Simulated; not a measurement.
# CH5NTe: a spread of methods and bases

Aim: run CH5NTe under a spread of inputs, and see what each costs and gives.

Program: an electronic-structure code, Gaussian basis. Level of theory: the settings change from run to run. These are calculated values, not measurements.

**1. The relaxed structure**

The geometry comes from an earlier relaxation with PBE0-D4 in a triple-zeta def2 set; it is a stationary point, not always the lowest conformer. Te takes a core potential in def2 sets; no spin-orbit term is included.

SMILES `NC[TeH]`, 8 atoms, charge 0, spin multiplicity 1.

Atoms are counted from 1 here; the program's logs count them from 0.

Bond lengths: N1–C2 1.439 Å, N1–H4 1.011 Å, N1–H5 1.012 Å, C2–Te3 2.168 Å, C2–H6 1.089 Å, C2–H7 1.095 Å, Te3–H8 1.660 Å. Angles: C2–N1–H4 111.6°, C2–N1–H5 111.4°, H4–N1–H5 108.8°, N1–C2–Te3 107.9°, N1–C2–H6 109.5°, N1–C2–H7 116.7°, Te3–C2–H6 107.3°, Te3–C2–H7 106.1°, H6–C2–H7 109.0°, C2–Te3–H8 93.9°.

**2. revPBE0/ANO-RCC-VTZP**

Options: charge +1, multiplicity 2, D3(BJ) with three-body dispersion.

in.yaml reads:

```yaml
crystal:
  periodic: [false, false, false]
  atoms:
    - {symbol: N, position_ang: [-0.537245, 0.924653, -0.715926]}
    - {symbol: C, position_ang: [0.303273, 0.175917, 0.179880]}
    - {symbol: Te, position_ang: [-0.922786, -1.335835, 1.133952]}
    - {symbol: H, position_ang: [-0.797279, 0.378114, -1.526304]}
    - {symbol: H, position_ang: [-0.081983, 1.773736, -1.026756]}
    - {symbol: H, position_ang: [0.674976, 0.833050, 0.964038]}
    - {symbol: H, position_ang: [1.148095, -0.356751, -0.268722]}
    - {symbol: H, position_ang: [0.305250, -2.449984, 1.204039]}
basis:
  gaussian: {orbitals: ANO-RCC-VTZP}
total_charge: 1
magnetization: {spin_polarized: true, initial_magnetization: 1}
hamiltonian: {xc: {name: revPBE0}, dispersion: d3bjatm}
output: {forces: true}
```

Started as:

```
> dft run in.yaml --threads 2 --pin off --events-out ev --progress --plain --max-ram 4352MiB
```

Output, shortened:

```text
Functional definition: revPBE0
  name "revPBE0"
  cite "Zhang & Yang, Phys. Rev. Lett. 80, 890 (1998) doi:10.1103/PhysRevLett.80.890"
  cite "Adamo & Barone, J. Chem. Phys. 110, 6158 (1999) doi:10.1063/1.478522"
  cite "Perdew, Burke & Ernzerhof, Phys. Rev. Lett. 77, 3865 (1996) doi:10.1103/PhysRevLett.77.3865"
[...]
1530 factors; their error is unknown
[...]
mean field -187464.72293330 eV, -6889.2014996459 hartree, gradient 4.8e-5 eV, S^2 0.755270; 2 other end points of the search recorded, 0 dependent functions left out
[...]
reference -187464.72297950 eV, -6889.2015013437 hartree; 35, 34 occupied and 163, 164 virtual orbitals, 1530 factors
Total energy: -187465.06594621 eV, -6889.2141051377 hartree
Relativity: scalar
Atom 0 at    -0.537245     0.924653    -0.715926 Å, force     0.280344    -0.801444     0.202207 eV/Å
Atom 1 at     0.303273     0.175917     0.179880 Å, force    -0.133728     0.696789    -0.657596 eV/Å
Atom 2 at    -0.922786    -1.335835     1.133952 Å, force    -0.089944     0.207410     0.031264 eV/Å
Atom 3 at    -0.797279     0.378114    -1.526304 Å, force     0.015626     0.156659    -0.086998 eV/Å
Atom 4 at    -0.081983     1.773736    -1.026756 Å, force    -0.154679     0.137452     0.179434 eV/Å
Atom 5 at     0.674976     0.833050     0.964038 Å, force     0.061067    -0.102715     0.226760 eV/Å
Atom 6 at     1.148095    -0.356751    -0.268722 Å, force    -0.048754    -0.203133     0.073240 eV/Å
Atom 7 at     0.305250    -2.449984     1.204039 Å, force     0.070069    -0.091019     0.031690 eV/Å
Dipole moment:     0.423410     0.101520    -0.251759 e Å
```

Run time: 23 s. Hardware: 2 threads of Arm Neoverse V1, shared host; peak memory 0.9 GiB.

Largest force 0.967 eV/Å, ⟨S²⟩ 0.755.

**3. r2SCAN/def2-TZVPP**

Edit in.yaml of step 2 so:

```diff
@@ -12,6 +12,3 @@
 basis:
-  gaussian: {orbitals: ANO-RCC-VTZP}
-total_charge: 1
-magnetization: {spin_polarized: true, initial_magnetization: 1}
-hamiltonian: {xc: {name: revPBE0}, dispersion: d3bjatm}
-output: {forces: true}
+  gaussian: {orbitals: def2-TZVPP}
+hamiltonian: {xc: {name: r2SCAN}}
```

Launched as before.

Output:

```text
Functional definition: r2SCAN
  name "r2SCAN"
  cite "Furness, Kaplan, Ning, Perdew & Sun, J. Phys. Chem. Lett. 11, 8208 (2020) doi:10.1021/acs.jpclett.0c02405"
  cite "Furness, Kaplan, Ning, Perdew & Sun, J. Phys. Chem. Lett. 11, 9248 (2020) doi:10.1021/acs.jpclett.0c03077"
  parent r2scan
  parameter k0 = 0.174
  parameter k1 = 0.065
  parameter a1 = 4.9479
  exchange = r2scan_x(k0 = k0, k1 = k1, a1 = a1)
  correlation = r2scan_c
1016 factors; their error is unknown
mean field evaluation 1: about -9894.1276 eV, gradient 6.7e1 eV
mean field evaluation 2: about -9820.9065 eV, gradient 1.5e2 eV
mean field evaluation 4: about -9903.6067 eV, gradient 1.1e1 eV
mean field evaluation 8: about -9903.8832 eV, gradient 2.2e-1 eV
mean field evaluation 16: about -9903.7452 eV, gradient 9.0e-4 eV
mean field -9903.74523596 eV, -363.9559244217 hartree, gradient 5.5e-5 eV, S^2 0.000000; 0 other end points of the search recorded, 0 dependent functions left out
reference -9903.74524710 eV, -363.9559248312 hartree; 21, 21 occupied and 161, 161 virtual orbitals, 1016 factors
Total energy: -9903.74524710 eV, -363.9559248312 hartree
```

It took 3.8 s on 2 threads of Arm Neoverse V1, shared host.

**4. PBE0-DH/def2-mTZVP**

Set apart from the defaults: charge -1, multiplicity 2, atoms shaken by 0.08 Å, the search for lower states set to full.

in.yaml reads:

```yaml
crystal:
  periodic: [false, false, false]
  atoms:
    - {symbol: N, position_ang: [-0.485945, 1.016430, -0.763710]}
    - {symbol: C, position_ang: [0.301953, 0.133036, 0.187772]}
    - {symbol: Te, position_ang: [-0.874523, -1.270711, 1.197098]}
    - {symbol: H, position_ang: [-0.804527, 0.406753, -1.580678]}
    - {symbol: H, position_ang: [-0.064359, 1.686990, -1.102011]}
    - {symbol: H, position_ang: [0.705986, 0.778358, 1.006736]}
    - {symbol: H, position_ang: [1.135568, -0.475497, -0.333146]}
    - {symbol: H, position_ang: [0.133839, -2.475466, 1.288097]}
basis:
  gaussian: {orbitals: def2-mTZVP}
total_charge: -1
magnetization: {spin_polarized: true, initial_magnetization: 1}
hamiltonian: {xc: {name: PBE0-DH}}
scf: {lower_state_search: full}
```

The command is unchanged.

Output, shortened:

```text
Functional definition: PBE0-DH
  name "PBE0-DH"
  cite "Brémond & Adamo, J. Chem. Phys. 135, 024106 (2011) doi:10.1063/1.3604569"
  cite "Perdew, Burke & Ernzerhof, Phys. Rev. Lett. 77, 3865 (1996) doi:10.1103/PhysRevLett.77.3865"
[...]
930 factors; integrals over basis functions are off by at most 1.0e-3 eV
[...]
mean field -9891.52127442 eV, -363.5067021210 hartree, gradient 7.5e-6 eV, S^2 0.755227; 5 other end points of the search recorded, 0 dependent functions left out
6 core orbitals not correlated: weight in the atoms' cores, before any rotation towards them, 1.000 or more for the frozen orbitals, at most 0.000 for the correlated occupied ones
reference -9891.52129517 eV, -363.5067028836 hartree; 16, 15 occupied and 67, 68 virtual orbitals, 930 factors
second order -16.55806232 eV of doubles, -0.00000000 eV of singles
Total energy: -9893.59105296 eV, -363.5827650794 hartree
```

Run time: 11 s. Hardware: 2 threads of Arm Neoverse V1, shared host.

⟨S²⟩ 0.755.

**5. r2SCAN0/def2-TZVPP**

Set apart from the defaults: unrestricted orbitals, high accuracy.

in.yaml reads:

```yaml
crystal:
  periodic: [false, false, false]
  atoms:
    - {symbol: N, position_ang: [-0.537245, 0.924653, -0.715926]}
    - {symbol: C, position_ang: [0.303273, 0.175917, 0.179880]}
    - {symbol: Te, position_ang: [-0.922786, -1.335835, 1.133952]}
    - {symbol: H, position_ang: [-0.797279, 0.378114, -1.526304]}
    - {symbol: H, position_ang: [-0.081983, 1.773736, -1.026756]}
    - {symbol: H, position_ang: [0.674976, 0.833050, 0.964038]}
    - {symbol: H, position_ang: [1.148095, -0.356751, -0.268722]}
    - {symbol: H, position_ang: [0.305250, -2.449984, 1.204039]}
basis:
  gaussian: {orbitals: def2-TZVPP}
magnetization: {spin_polarized: true, initial_magnetization: 0}
hamiltonian: {xc: {name: r2SCAN0}}
accuracy: high
output: {forces: true}
```

Same command.

Output, shortened:

```text
Functional definition: r2SCAN0
  name "r2SCAN0"
  cite "Bursch, Neugebauer, Ehlert & Grimme, J. Chem. Phys. 156, 134105 (2022) doi:10.1063/5.0086040"
  cite "Furness, Kaplan, Ning, Perdew & Sun, J. Phys. Chem. Lett. 11, 8208 (2020) doi:10.1021/acs.jpclett.0c02405"
  cite "Furness, Kaplan, Ning, Perdew & Sun, J. Phys. Chem. Lett. 11, 9248 (2020) doi:10.1021/acs.jpclett.0c03077"
  parent r2scan
[...]
3399 factors; integrals over basis functions are off by at most 3.2e-9 eV
[...]
mean field -9902.68209264 eV, -363.9168546254 hartree, gradient 3.8e-8 eV, S^2 0.000000; 0 other end points of the search recorded, 0 dependent functions left out
[...]
reference -9902.68209558 eV, -363.9168547335 hartree; 21, 21 occupied and 161, 161 virtual orbitals, 3399 factors
Total energy: -9902.68209558 eV, -363.9168547335 hartree
Atom 0 at    -0.537245     0.924653    -0.715926 Å, force     0.066857     0.027750    -0.188880 eV/Å
Atom 1 at     0.303273     0.175917     0.179880 Å, force     0.126448     0.030105     0.038415 eV/Å
Atom 2 at    -0.922786    -1.335835     1.133952 Å, force     0.144147    -0.055462    -0.026664 eV/Å
Atom 3 at    -0.797279     0.378114    -1.526304 Å, force     0.078449     0.137853     0.190513 eV/Å
Atom 4 at    -0.081983     1.773736    -1.026756 Å, force    -0.092364    -0.214972     0.063040 eV/Å
Atom 5 at     0.674976     0.833050     0.964038 Å, force    -0.067444    -0.111465    -0.142820 eV/Å
Atom 6 at     1.148095    -0.356751    -0.268722 Å, force    -0.151026     0.092225     0.068764 eV/Å
Atom 7 at     0.305250    -2.449984     1.204039 Å, force    -0.105067     0.093966    -0.002368 eV/Å
Dipole moment:     0.349799     0.182626    -0.299462 e Å
```

It took 36 s on 2 threads of Arm Neoverse V1, shared host; peak memory 1.2 GiB.

Largest force 0.248 eV/Å, dipole 2.38 D, ⟨S²⟩ 0.000.

**6. B97M-V/x2c-TZVPPall**

Options: atoms shaken by 0.15 Å, the search for lower states set to off.

in.yaml reads:

```yaml
crystal:
  periodic: [false, false, false]
  atoms:
    - {symbol: N, position_ang: [-0.530933, 0.954411, -0.929427]}
    - {symbol: C, position_ang: [0.453602, 0.303795, 0.079562]}
    - {symbol: Te, position_ang: [-0.975220, -1.173827, 1.201703]}
    - {symbol: H, position_ang: [-0.739831, 0.473806, -1.434961]}
    - {symbol: H, position_ang: [0.002244, 1.557583, -1.150130]}
    - {symbol: H, position_ang: [0.812128, 0.765865, 0.947321]}
    - {symbol: H, position_ang: [1.208071, -0.032056, -0.294103]}
    - {symbol: H, position_ang: [0.183165, -2.494190, 1.292030]}
basis:
  gaussian: {orbitals: x2c-TZVPPall}
hamiltonian: {xc: {name: B97M-V}}
scf: {lower_state_search: off}
output: {forces: true}
```

Launched as before.

Output, shortened:

```text
Functional definition: B97M-V
  name "B97M-V"
  cite "Mardirossian & Head-Gordon, J. Chem. Phys. 142, 074111 (2015) doi:10.1063/1.4907719"
  cite "Becke, J. Chem. Phys. 107, 8554 (1997) doi:10.1063/1.475007"
  cite "Vydrov & Van Voorhis, J. Chem. Phys. 133, 244103 (2010) doi:10.1063/1.3521275"
  # Of w^i u^j: cxij and so on, Table III.
[...]
  gx(w, u) = cx00 + cx01*u + cx02*u^2 + (cx10 + cx11*u)*w
  gss(w, u) = css00 + css02*u^2 + css10*w + (css32*w^3 + css42*w^4)*u^2
  gos(w, u) = cos00 + cos01*u + cos03*u^3 + cos10*w + cos32*w^3*u^2
[...]
      + integral(e_c_pw_mod_opposite_spin*gos(b97_w_opposite, b97_u_opposite)) + vv10(b, c)
[...]
1131 factors; their error is unknown
[...]
mean field -187443.37874809 eV, -6888.4171153070 hartree, gradient 5.7e-6 eV, S^2 0.000000; 0 other end points of the search recorded, 0 dependent functions left out
[...]
Total energy: -187443.37879599 eV, -6888.4171170670 hartree
Relativity: scalar
Atom 0 at    -0.530933     0.954411    -0.929427 Å, force     4.024142    12.500089    29.946671 eV/Å
Atom 1 at     0.453602     0.303795     0.079562 Å, force   -11.007531     1.598250     3.255328 eV/Å
Atom 2 at    -0.975220    -1.173827     1.201703 Å, force     1.897673    -0.346222    -0.822039 eV/Å
Atom 3 at    -0.739831     0.473806    -1.434961 Å, force    -9.355667   -22.394196   -23.390337 eV/Å
Atom 4 at     0.002244     1.557583    -1.150130 Å, force     7.605761    10.545588    -4.904214 eV/Å
Atom 5 at     0.812128     0.765865     0.947321 Å, force    -0.504774     2.043825     0.762143 eV/Å
Atom 6 at     1.208071    -0.032056    -0.294103 Å, force     8.137782    -4.810195    -4.842812 eV/Å
Atom 7 at     0.183165    -2.494190     1.292030 Å, force    -0.797387     0.862861    -0.004740 eV/Å
Dipole moment:     0.347962     0.116361    -0.220776 e Å
Checks for a lower state left out: stability, starts, cluster_reference, orbital_swaps, neighbouring_geometries, increment
```

Wall time 8.5 s (2 threads of Arm Neoverse V1, shared host).

Largest force 33.707 eV/Å, dipole 2.06 D.

**7. BCCD(T)/STO-3G**

Options: relativity set to none, correlated electrons set to all.

in.yaml reads:

```yaml
crystal:
  periodic: [false, false, false]
  atoms:
    - {symbol: N, position_ang: [-0.537245, 0.924653, -0.715926]}
    - {symbol: C, position_ang: [0.303273, 0.175917, 0.179880]}
    - {symbol: Te, position_ang: [-0.922786, -1.335835, 1.133952]}
    - {symbol: H, position_ang: [-0.797279, 0.378114, -1.526304]}
    - {symbol: H, position_ang: [-0.081983, 1.773736, -1.026756]}
    - {symbol: H, position_ang: [0.674976, 0.833050, 0.964038]}
    - {symbol: H, position_ang: [1.148095, -0.356751, -0.268722]}
    - {symbol: H, position_ang: [0.305250, -2.449984, 1.204039]}
basis:
  gaussian: {orbitals: STO-3G}
hamiltonian: {xc: {name: HF}, pseudopotentials: {relativity: none}}
correlation: {method: bccd_t, electrons: all}
```

Same command.

Output, shortened:

```text
Functional definition: HF
  name "HF"
  cite "Fock, Z. Phys. 61, 126 (1930) doi:10.1007/BF01340294"
  parent pbe
[...]
498 factors; integrals over basis functions are off by at most 2.8e-5 eV
[...]
mean field -180714.95379709 eV, -6641.1520590479 hartree, gradient 2.3e-6 eV, S^2 0.000000; 0 other end points of the search recorded, 0 dependent functions left out
reference -180714.95379709 eV, -6641.1520590479 hartree; 35, 35 occupied and 7, 7 virtual orbitals, 498 factors
second order -3.28578476 eV of doubles, -0.00000000 eV of singles
cycle   1  -4.00060437 eV  change   -7.1e-1 eV  update   6.5e-2
[...]
cycle   7  -4.36012456 eV  change    4.7e-5 eV  update   4.6e-5
perturbative correction -0.02968815 eV, -0.0010910193 hartree
Total energy: -180719.34360980 eV, -6641.3133816895 hartree
```

It took 1.1 s on 2 threads of Arm Neoverse V1, shared host.

**8. r2SCAN0/def2-SVP**

Set apart from the defaults: D3(BJ) with three-body dispersion, high accuracy.

Edit in.yaml of step 7 so:

```diff
@@ -12,4 +12,5 @@
 basis:
-  gaussian: {orbitals: STO-3G}
-hamiltonian: {xc: {name: HF}, pseudopotentials: {relativity: none}}
-correlation: {method: bccd_t, electrons: all}
+  gaussian: {orbitals: def2-SVP}
+hamiltonian: {xc: {name: r2SCAN0}, dispersion: d3bjatm}
+accuracy: high
+output: {forces: true}
```

Launched as before.

Output, shortened:

```text
Functional definition: r2SCAN0
  name "r2SCAN0"
  cite "Bursch, Neugebauer, Ehlert & Grimme, J. Chem. Phys. 156, 134105 (2022) doi:10.1063/5.0086040"
  cite "Furness, Kaplan, Ning, Perdew & Sun, J. Phys. Chem. Lett. 11, 8208 (2020) doi:10.1021/acs.jpclett.0c02405"
  cite "Furness, Kaplan, Ning, Perdew & Sun, J. Phys. Chem. Lett. 11, 9248 (2020) doi:10.1021/acs.jpclett.0c03077"
  parent r2scan
[...]
1988 factors; integrals over basis functions are off by at most 3.2e-9 eV
[...]
mean field -9899.24839618 eV, -363.7906686079 hartree, gradient 8.4e-8 eV, S^2 0.000000; 0 other end points of the search recorded, 0 dependent functions left out
[...]
reference -9899.24839670 eV, -363.7906686272 hartree; 21, 21 occupied and 58, 58 virtual orbitals, 1988 factors
Total energy: -9899.29681423 eV, -363.7924479384 hartree
Atom 0 at    -0.537245     0.924653    -0.715926 Å, force     0.089391    -0.113779     0.245340 eV/Å
Atom 1 at     0.303273     0.175917     0.179880 Å, force    -0.292792     0.217075    -0.328239 eV/Å
Atom 2 at    -0.922786    -1.335835     1.133952 Å, force    -0.093366    -0.140323     0.083664 eV/Å
Atom 3 at    -0.797279     0.378114    -1.526304 Å, force     0.011415    -0.016209    -0.057875 eV/Å
Atom 4 at    -0.081983     1.773736    -1.026756 Å, force     0.025095     0.024923    -0.020176 eV/Å
Atom 5 at     0.674976     0.833050     0.964038 Å, force     0.092323     0.099696     0.119066 eV/Å
Atom 6 at     1.148095    -0.356751    -0.268722 Å, force     0.176672    -0.086425    -0.049324 eV/Å
Atom 7 at     0.305250    -2.449984     1.204039 Å, force    -0.008739     0.015042     0.007545 eV/Å
Dipole moment:     0.367257     0.171428    -0.310841 e Å
```

It took 9 s on 2 threads of Arm Neoverse V1, shared host.

Largest force 0.490 eV/Å, dipole 2.45 D.

**9. BHLYP/x2c-TZVPPall**

This run has multiplicity 3, restricted open-shell orbitals, the search for lower states set to light.

Edit in.yaml of step 8 so:

```diff
@@ -12,5 +12,6 @@
 basis:
-  gaussian: {orbitals: def2-SVP}
-hamiltonian: {xc: {name: r2SCAN0}, dispersion: d3bjatm}
-accuracy: high
+  gaussian: {orbitals: x2c-TZVPPall}
+magnetization: {spin_polarized: false, initial_magnetization: 2}
+hamiltonian: {xc: {name: BHLYP}}
+scf: {lower_state_search: light}
 output: {forces: true}
```

Same command.

Output, shortened:

```text
Functional definition: BHLYP
  name "BHLYP"
  cite "Becke, J. Chem. Phys. 98, 1372 (1993) doi:10.1063/1.464304"
  cite "Becke, Phys. Rev. A 38, 3098 (1988) doi:10.1103/PhysRevA.38.3098"
  cite "Lee, Yang & Parr, Phys. Rev. B 37, 785 (1988) doi:10.1103/PhysRevB.37.785"
[...]
1369 factors; their error is unknown
[...]
mean field -187476.48714230 eV, -6889.6338263526 hartree, gradient 5.9e-5 eV, S^2 2.000000; 5 other end points of the search recorded, 0 dependent functions left out
[...]
reference -187476.48730142 eV, -6889.6338322001 hartree; 36, 34 occupied and 156, 158 virtual orbitals, 1369 factors
Total energy: -187476.48730142 eV, -6889.6338322001 hartree
Relativity: scalar
Atom 0 at    -0.537245     0.924653    -0.715926 Å, force     0.140969    -0.069119    -0.254570 eV/Å
Atom 1 at     0.303273     0.175917     0.179880 Å, force     1.860122     0.643457    -0.852729 eV/Å
Atom 2 at    -0.922786    -1.335835     1.133952 Å, force    -3.593839    -0.401037     1.230190 eV/Å
Atom 3 at    -0.797279     0.378114    -1.526304 Å, force     0.112659     0.319347     0.285435 eV/Å
Atom 4 at    -0.081983     1.773736    -1.026756 Å, force    -0.273916    -0.416031     0.100392 eV/Å
Atom 5 at     0.674976     0.833050     0.964038 Å, force    -0.058230    -0.211266    -0.033609 eV/Å
Atom 6 at     1.148095    -0.356751    -0.268722 Å, force     0.072532     0.235058    -0.062482 eV/Å
Atom 7 at     0.305250    -2.449984     1.204039 Å, force     1.739703    -0.100408    -0.412627 eV/Å
Dipole moment:     0.210138     0.120211    -0.205328 e Å
```

Wall time 15 s (2 threads of Arm Neoverse V1, shared host); peak memory 0.68 GiB.

Largest force 3.820 eV/Å, dipole 1.52 D.

**10. SVWN5/x2c-TZVPPall**

Edit in.yaml of step 9 so:

```diff
@@ -13,5 +13,3 @@
   gaussian: {orbitals: x2c-TZVPPall}
-magnetization: {spin_polarized: false, initial_magnetization: 2}
-hamiltonian: {xc: {name: BHLYP}}
-scf: {lower_state_search: light}
+hamiltonian: {xc: {name: SVWN5}}
 output: {forces: true}
```

The command is unchanged.

Output, shortened:

```text
Functional definition: SVWN5
  name "SVWN5"
  cite "Dirac, Proc. Camb. Phil. Soc. 26, 376 (1930) doi:10.1017/S0305004100016108"
  cite "Slater, Phys. Rev. 81, 385 (1951) doi:10.1103/PhysRev.81.385"
  cite "Vosko, Wilk & Nusair, Can. J. Phys. 58, 1200 (1980) doi:10.1139/p80-159"
[...]
1131 factors; their error is unknown
[...]
mean field -187287.10964056 eV, -6882.6743315281 hartree, gradient 1.9e-5 eV, S^2 0.000000; 0 other end points of the search recorded, 0 dependent functions left out
[...]
reference -187287.10967220 eV, -6882.6743326909 hartree; 35, 35 occupied and 157, 157 virtual orbitals, 1131 factors
Total energy: -187287.10967220 eV, -6882.6743326909 hartree
Relativity: scalar
Atom 0 at    -0.537245     0.924653    -0.715926 Å, force     0.159171    -0.328668     0.633388 eV/Å
Atom 1 at     0.303273     0.175917     0.179880 Å, force    -0.485999     0.118728    -0.269897 eV/Å
Atom 2 at    -0.922786    -1.335835     1.133952 Å, force    -0.090840     0.184276    -0.052187 eV/Å
Atom 3 at    -0.797279     0.378114    -1.526304 Å, force    -0.156552    -0.264637    -0.345158 eV/Å
Atom 4 at    -0.081983     1.773736    -1.026756 Å, force     0.149335     0.403161    -0.093384 eV/Å
Atom 5 at     0.674976     0.833050     0.964038 Å, force     0.089643     0.178073     0.227858 eV/Å
Atom 6 at     1.148095    -0.356751    -0.268722 Å, force     0.212473    -0.195821    -0.087294 eV/Å
Atom 7 at     0.305250    -2.449984     1.204039 Å, force     0.122768    -0.095111    -0.013327 eV/Å
Dipole moment:     0.337447     0.167668    -0.289799 e Å
```

Run time: 2.3 s. Hardware: 2 threads of Arm Neoverse V1, shared host.

Largest force 0.731 eV/Å, dipole 2.28 D.

**11. All runs side by side**

```
               level  charge  multiplicity  geometry  functions  energy (eV)   time
revPBE0/ANO-RCC-VTZP       1             2   relaxed        198  -187465.066   23 s
   r2SCAN/def2-TZVPP       0             1   relaxed        182    -9903.745  3.8 s
  PBE0-DH/def2-mTZVP      -1             2    shaken         89    -9893.591   11 s
  r2SCAN0/def2-TZVPP       0             1   relaxed        182    -9902.682   36 s
 B97M-V/x2c-TZVPPall       0             1    shaken        192  -187443.379  8.5 s
      BCCD(T)/STO-3G       0             1   relaxed         42  -180719.344  1.1 s
    r2SCAN0/def2-SVP       0             1   relaxed         79    -9899.297    9 s
  BHLYP/x2c-TZVPPall       0             3   relaxed        192  -187476.487   15 s
  SVWN5/x2c-TZVPPall       0             1   relaxed        192  -187287.110  2.3 s
```

**12. Outcome**

| quantity | value |
| --- | --- |
| runs | 9 |
| quickest | BCCD(T)/STO-3G, 1.1 s |
| slowest | r2SCAN0/def2-TZVPP, 36 s |
| spread of total energies, same state and geometry | 177387.8 eV |
| dipole, same state and geometry | 2.28 to 2.45 D |

What this shows: r2SCAN0/def2-TZVPP took 31 times as long as BCCD(T)/STO-3G. The jobs differ in tasks and options as well as level. Total energies at one charge and spin differ by 177388 eV between levels, so only differences within one level mean anything. At the PBE0-D4/def2-TZVP geometry and in the same state, runs without warnings or point charges leave forces up to 0.73 eV/Å (SVWN5/x2c-TZVPPall), against 33.7 eV/Å where the atoms were moved. At that geometry and state the dipole changes by 7 % between the lowest and highest value.
